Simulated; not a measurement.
# As2H (doublet): trial inputs and their diagnosis at a displaced geometry (v1)

2 inputs are run for As2H (doublet) as typed; the log has to tell whether the result can be used and what must change.

Method: the settings change from run to run; program: unnamed code, Gaussian basis.

20 further runs of the same task are left out: 9 that didn't finish, 11 set aside as unsound or not needed. Runs told in other sessions of the task aren't counted.

### Step 1. The geometry

The geometry is a PBE0/def2-TZVP stationary point (not a proven minimum) with its atoms shifted at random (size 0.040 Å). No spin-orbit coupling is included. The filled d shell of As may be among the frozen orbitals whatever the setting's name suggests.

3 atoms, charge 0, spin multiplicity 2.

Atoms are counted from 1 here; the program's logs count them from 0.

Bond lengths: As1–As2 2.233 Å, As1–H3 1.574 Å. Angles: As2–As1–H3 92.5°.

### Step 2. Try 1

The input, in.yaml:

```yaml
crystal:
  periodic: [false, false, false]
  atoms:
    - {symbol: As, position_ang: [0.000099, -0.027703, 1.108415]}
    - {symbol: As, position_ang: [-0.000734, 0.006946, -1.124588]}
    - {symbol: H, position_ang: [0.047230, 1.542926, 1.202161]}
basis:
  gaussian: {orbitals: STO-3G}
magnetization: {spin_polarized: false, initial_magnetization: 1}
correlation: {method: sc_nevpt2, electrons: valence, active_space: {window: {electrons: 1, orbitals: 3}}}
output: {forces: true}
```

The run is started by

```sh
> dft run in.yaml --threads 1 --pin off --events-out ev --progress --plain --max-ram 2393MiB
```

Output:

```text
Functional definition: HF
  name "HF"
  cite "Fock, Z. Phys. 61, 126 (1930) doi:10.1007/BF01340294"
  parent pbe
  exchange = exact_x
  correlation = 0
359 factors; integrals over basis functions are off by at most 2.0e-5 eV
mean field evaluation 1: about -120249.8086 eV, gradient 4.2e0 eV
mean field evaluation 2: about -120249.8169 eV, gradient 4.2e0 eV
mean field evaluation 4: about -120250.0182 eV, gradient 8.0e-1 eV
mean field evaluation 8: about -120250.0223 eV, gradient 2.5e-6 eV
mean field evaluation 16: about -120250.0223 eV, gradient 1.0e-4 eV
mean field evaluation 32: about -120248.2266 eV, gradient 7.4e-3 eV
mean field evaluation 64: about -120245.9977 eV, gradient 5.8e0 eV
mean field -120250.02234210 eV, -4419.1068126796 hartree, gradient 2.7e-6 eV, S^2 0.750000; 10 other end points of the search recorded, 0 dependent functions left out
reference -120250.02234210 eV, -4419.1068126796 hartree; 34, 33 occupied and 3, 4 virtual orbitals, 359 factors
state -120250.02234210 eV, -4419.1068126796 hartree
state -120250.02234210 eV, -4419.1068126796 hartree; corrected -120251.77535694 eV, -4419.1712347868 hartree
WARN: 2 active orbitals are nearly empty or full. The corrections depend on them more than the energy does, and are more stable in an active space without them
the calculation of the forces begins
Error: an active orbital is full or empty, and SC-NEVPT2 has no forces then: leave it out of the active space
```

Wall time 4.5 s (1 thread of Arm Neoverse V1, shared host).

What is wrong: The run stopped with an error. It says: «an active orbital is full or empty, and SC-NEVPT2 has no forces then: leave it out of the active space». Cure: drop the forces, or choose an active space whose orbitals are all partly filled.

### Step 3. Try 2

The input, in.yaml:

```yaml
crystal:
  periodic: [false, false, false]
  atoms:
    - {symbol: As, position_ang: [0.000099, -0.027703, 1.108415]}
    - {symbol: As, position_ang: [-0.000734, 0.006946, -1.124588]}
    - {symbol: H, position_ang: [0.047230, 1.542926, 1.202161]}
basis:
  gaussian: {orbitals: STO-3G}
magnetization: {spin_polarized: false, initial_magnetization: 1}
correlation: {method: sc_nevpt2, electrons: all, active_space: {window: {electrons: 3, orbitals: 3}, places: [1, 2]}}
```

The command is unchanged.

Output:

```text
Error: invalid value for `correlation.active_space`: name one of window, places and ras
```

Wall time 0.03 s (1 thread of Arm Neoverse V1, shared host).

Diagnosis: The run was refused. The active space is defined twice. To mend it, keep one definition.

### Step 4. Summary

| try | level | ended | cause | time |
| --- | --- | --- | --- | --- |
| 1 | NEVPT2(1,3)/STO-3G | stopped by an error | an active orbital is full or empty, and SC-NEVPT2 has no forces then: leave it out of the active space | 4.5 s |
| 2 | NEVPT2(3,3)/STO-3G | refused | the active space is defined twice | 0.03 s |

1 stopped by an error, 1 refused.
